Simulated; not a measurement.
# [ZnCl4]2-: trial inputs and their diagnosis

4 inputs were typed for [ZnCl4]2-. Each is run as it stands; the log then has to tell whether the result can be used.

Program: an electronic-structure code, Gaussian basis. Level of theory: the settings change from run to run. These are calculated values, not measurements.

2 further runs of the same task are left out: 2 set aside as unsound or not needed.

### 1 The relaxed structure

The structure was relaxed beforehand with r2SCAN-D4/def2-SVPD.

5 atoms, charge -2, spin multiplicity 1.

Atoms are counted from 1 here; the program's logs count them from 0.

Bond lengths: Zn1–Cl2 2.347 Å, Zn1–Cl3 2.347 Å, Zn1–Cl4 2.347 Å, Zn1–Cl5 2.347 Å. Angles: Cl2–Zn1–Cl3 109.5°, Cl2–Zn1–Cl4 109.5°, Cl2–Zn1–Cl5 109.5°, Cl3–Zn1–Cl4 109.5°, Cl3–Zn1–Cl5 109.5°, Cl4–Zn1–Cl5 109.5°.

### 2 Try 1

The input, in.yaml:

```yaml
crystal:
  periodic: [false, false, false]
  atoms:
    - {symbol: Zn, position_ang: [0.036923, -0.256694, -0.028422]}
    - {symbol: Cl, position_ang: [0.034243, -0.117316, 2.172367]}
    - {symbol: Cl, position_ang: [2.130960, 0.015469, -0.943425]}
    - {symbol: Cl, position_ang: [-1.043473, 1.823802, -0.550234]}
    - {symbol: Cl, position_ang: [-1.227230, -1.842114, -0.789890]}
basis:
  gaussian: {orbitals: def2-mTZVPP}
total_charge: -1
magnetization: {spin_polarized: true, initial_magnetization: 1}
hamiltonian: {xc: {name: HF}}
correlation: {method: ccsd}
accuracy: high
scf: {lower_state_search: off}
```

Command:

```console
$ dft run in.yaml --threads 2 --pin off --events-out ev --progress --plain --max-ram 4352MiB
```

The log of the run:

```text
Functional definition: HF
  name "HF"
  cite "Fock, Z. Phys. 61, 126 (1930) doi:10.1007/BF01340294"
  parent pbe
  exchange = exact_x
  correlation = 0
these checks for a lower state are left out or cut short: stability, starts, cluster_reference, orbital_swaps, neighbouring_geometries, increment
2577 factors; integrals over basis functions are off by at most 7.9e-9 eV
mean field evaluation 1: about -98395.2268 eV, gradient 1.6e1 eV
mean field evaluation 2: about -98395.3513 eV, gradient 1.6e1 eV
mean field evaluation 4: about -98397.1201 eV, gradient 3.4e0 eV
mean field evaluation 8: about -98397.4491 eV, gradient 9.0e-1 eV
mean field evaluation 16: about -98397.7666 eV, gradient 5.7e-2 eV
mean field -98397.76738222 eV, -3616.0512548944 hartree, gradient 2.8e-8 eV, S^2 0.758136; 0 other end points of the search recorded, 0 dependent functions left out
25 core orbitals not correlated: weight in the atoms' cores, before any rotation towards them, 1.000 or more for the frozen orbitals, at most 0.000 for the correlated occupied ones
reference -98397.76738222 eV, -3616.0512548944 hartree; 25, 24 occupied and 91, 92 virtual orbitals, 2577 factors
second order -30.26910571 eV of doubles, -0.00000000 eV of singles
cycle   1  -28.49463033 eV  change     1.8e0 eV  update   1.4e-1
cycle   2  -29.57334378 eV  change    -1.1e0 eV  update   5.8e-2
cycle   3  -29.76710039 eV  change   -1.9e-1 eV  update   2.7e-2
cycle   4  -29.74568306 eV  change    2.1e-2 eV  update   1.7e-2
cycle   5  -29.73656935 eV  change    9.1e-3 eV  update   1.4e-2
cycle   6  -29.75435902 eV  change   -1.8e-2 eV  update   1.0e-2
cycle   7  -29.75806084 eV  change   -3.7e-3 eV  update   6.0e-3
cycle   8  -29.75723016 eV  change    8.3e-4 eV  update   4.3e-3
cycle   9  -29.76187799 eV  change   -4.6e-3 eV  update   3.7e-3
cycle  10  -29.76206109 eV  change   -1.8e-4 eV  update   3.2e-3
cycle  11  -29.75943587 eV  change    2.6e-3 eV  update   2.9e-3
cycle  12  -29.76182656 eV  change   -2.4e-3 eV  update   2.7e-3
cycle  13  -29.76168087 eV  change    1.5e-4 eV  update   2.5e-3
cycle  14  -29.76367720 eV  change   -2.0e-3 eV  update   2.3e-3
cycle  15  -29.76347734 eV  change    2.0e-4 eV  update   2.2e-3
cycle  16  -29.76799500 eV  change   -4.5e-3 eV  update   2.2e-3
cycle  17  -29.76989871 eV  change   -1.9e-3 eV  update   1.1e-3
cycle  18  -29.76798087 eV  change    1.9e-3 eV  update   8.2e-4
cycle  19  -29.76849165 eV  change   -5.1e-4 eV  update   5.4e-4
Error: SIGTERM received: run cancelled behind 29 evaluations of the mean field
```

Run time: 3.2 min. Hardware: 2 threads of Arm Neoverse V2, shared host.

What is wrong: The size of the job: 5 atoms, 141 basis functions. Remedy: restart with a longer limit. The input also asks for charge -1 and multiplicity 2, not those of the species named; set them back first. Its coordinates are also moved off the relaxed structure.

### 3 Try 2

The input, in.yaml:

```yaml
crystal:
  periodic: [false, false, false]
  atoms:
    - {symbol: Zn, position_ang: [0.025492, -0.017648, 0.044041]}
    - {symbol: Cl, position_ang: [0.053091, -0.038963, 2.351266]}
    - {symbol: Cl, position_ang: [2.192160, -0.041689, -0.851429]}
    - {symbol: Cl, position_ang: [-1.083527, 1.903085, -0.794659]}
    - {symbol: Cl, position_ang: [-1.114838, -1.942473, -0.844262]}
basis:
  gaussian: {orbitals: pcseg-2, fitting: {mean_field: cc-pVTZ-jkfit}}
total_charge: -2
hamiltonian: {xc: {name: wB97}}
scf: {omitted_lower_state_checks: [starts]}
```

Launched as before.

The log of the run:

```text
Functional definition: wB97
  name "wB97"
  cite "Chai & Head-Gordon, J. Chem. Phys. 128, 084106 (2008) doi:10.1063/1.2834918"
  cite "Becke, J. Chem. Phys. 107, 8554 (1997) doi:10.1063/1.475007"
  parameter omega = 0.4/bohr
  parameter cx1 = 1.13116
  parameter cx2 = -2.74915
  parameter cx3 = 12.0900
  parameter cx4 = -5.71642
  parameter css1 = -2.55352
  parameter css2 = 11.8926
  parameter css3 = -26.9452
  parameter css4 = 17.0927
  parameter cos1 = 3.99051
  parameter cos2 = -17.0066
  parameter cos3 = 1.07292
  parameter cos4 = 8.88211
  # The coefficients of nought are those of the uniform gas.
  exchange = spin_sum(e_x_unif_sr(omega)*poly(b97_u_x, 1, cx1, cx2, cx3, cx4)) + exact_x_lr(omega)
  correlation = spin_sum(e_c_pw_same_spin*poly(b97_u_same, 1, css1, css2, css3, css4))
      + integral(e_c_pw_opposite_spin*poly(b97_u_opposite, 1, cos1, cos2, cos3, cos4))
these checks for a lower state are left out or cut short: starts
Error: <dir> the basis set cc-pVTZ-JKFIT has no functions for Zn
```

Wall time 0.1 s (2 threads of Arm Neoverse V2, shared host).

**Diagnosis.** The program refused the input. The fitting set named has no entry for an element of this molecule. Cure: leave the fitting key out, or name a set that covers all elements and suits the basis. Its coordinates are also moved off the relaxed structure.

### 4 Try 3

The input, in.yaml:

```yaml
crystal:
  periodic: [false, false, false]
  atoms:
    - {symbol: Zn, position_ang: [-0.000046, 0.000017, 0.000157]}
    - {symbol: Cl, position_ang: [0.006932, -0.011517, 1.408081]}
    - {symbol: Cl, position_ang: [1.546144, 0.006930, -0.475871]}
    - {symbol: Cl, position_ang: [-0.780165, 1.151932, -0.532922]}
    - {symbol: Cl, position_ang: [-0.774012, -1.147361, -0.554814]}
basis:
  gaussian: {orbitals: 6-31G}
total_charge: -1
magnetization: {spin_polarized: true, initial_magnetization: 1}
hamiltonian: {xc: {name: rPW86-PBE}, dispersion: d4}
accuracy: high
output: {forces: true}
```

Same command.

The log of the run (excerpt; [...] marks lines left out):

```text
Functional definition: rPW86-PBE
  name "rPW86-PBE"
  cite "Murray, Lee & Langreth, J. Chem. Theory Comput. 5, 2754 (2009) doi:10.1021/ct900365q"
  cite "Perdew, Burke & Ernzerhof, Phys. Rev. Lett. 77, 3865 (1996) doi:10.1103/PhysRevLett.77.3865"
  parent pbe
[...]
1784 factors; integrals over basis functions are off by at most 4.4e-9 eV
[...]
mean field -98513.60122096 eV, -3620.3080699529 hartree, gradient 2.1e-8 eV, S^2 0.750220; 8 other end points of the search recorded, 0 dependent functions left out
[...]
reference -98513.60123215 eV, -3620.3080703644 hartree; 50, 49 occupied and 31, 32 virtual orbitals, 1784 factors
Total energy: -98513.95463906 eV, -3620.3210578285 hartree
Atom 0 at    -0.000046     0.000017     0.000157 Å, force    23.525751    -0.167123   -25.992995 eV/Å
Atom 1 at     0.006932    -0.011517     1.408081 Å, force     0.639579     0.260097    84.914659 eV/Å
Atom 2 at     1.546144     0.006930    -0.475871 Å, force    37.394219    -0.109215   -12.820927 eV/Å
Atom 3 at    -0.780165     1.151932    -0.532922 Å, force   -31.036117    48.481152   -21.900825 eV/Å
Atom 4 at    -0.774012    -1.147361    -0.554814 Å, force   -30.523431   -48.464911   -24.199912 eV/Å
Dipole moment:    -0.202640     0.021709    -0.024895 e Å
```

Run time: 54 s. Hardware: 2 threads of Arm Neoverse V2, shared host; peak memory 0.65 GiB.

**Diagnosis.** The run converged, but a converged run isn't a right one. The geometry is squeezed well below its size. The shortest distance is 1.41 Å (Zn1–Cl2), against 2.35 Å in the relaxed molecule. It also asks for charge -1 and multiplicity 2, another species or state than the molecule above. Its energy is no property of the relaxed molecule. To mend it, use the relaxed coordinates, and set charge and spin to those of the species named.

### 5 Try 4

The input, in.yaml:

```yaml
crystal:
  periodic: [false, false, false]
  atoms:
    - {symbol: Zn, position_ang: [-0.024245, 0.008444, -0.010800]}
    - {symbol: Cl, position_ang: [-0.000207, -0.039883, 2.377455]}
    - {symbol: Cl, position_ang: [2.225052, 0.001711, -0.765490]}
    - {symbol: Cl, position_ang: [-1.154568, 1.904253, -0.781884]}
    - {symbol: Cl, position_ang: [-1.092267, -1.897633, -0.766491]}
basis:
  gaussian: {orbitals: 6-31G}
total_charge: -2
hamiltonian: {xc: {name: HF}}
correlation: {method: mp2, frozen_orbitals: {Zn: 9}}
scf: {omitted_lower_state_checks: [starts]}
```

Same command.

The log of the run:

```text
Functional definition: HF
  name "HF"
  cite "Fock, Z. Phys. 61, 126 (1930) doi:10.1007/BF01340294"
  parent pbe
  exchange = exact_x
  correlation = 0
these checks for a lower state are left out or cut short: starts
Error: "frozen_orbitals" has no count for Cl
```

Wall time 0.05 s (2 threads of Arm Neoverse V2, shared host).

What is wrong: The program refused the input. Frozen orbitals are typed for one element alone, and the program wants a count for each. Its coordinates are also moved off the relaxed structure. Fix: leave frozen_orbitals out, or give every element a count that its core really has.

### 6 Summary

| try | level | ended | cause | time |
| --- | --- | --- | --- | --- |
| 1 | CCSD/def2-mTZVPP | timeout | the time limit | 3.2 min |
| 2 | wB97/pcseg-2 | refused | the fitting set named has no entry for an element of this molecule | 0.1 s |
| 3 | rPW86-PBE/6-31G | converged | the geometry is squeezed well below its size | 54 s |
| 4 | MP2/6-31G | refused | frozen orbitals are typed for one element alone, and the program wants a count for each | 0.05 s |

In words: 1 timeout, 2 refused, 1 converged. A refusal costs next to no computing time. The dangerous case is the input that converges on a wrong geometry, charge, spin, basis or grid: often only a look at the input shows it.
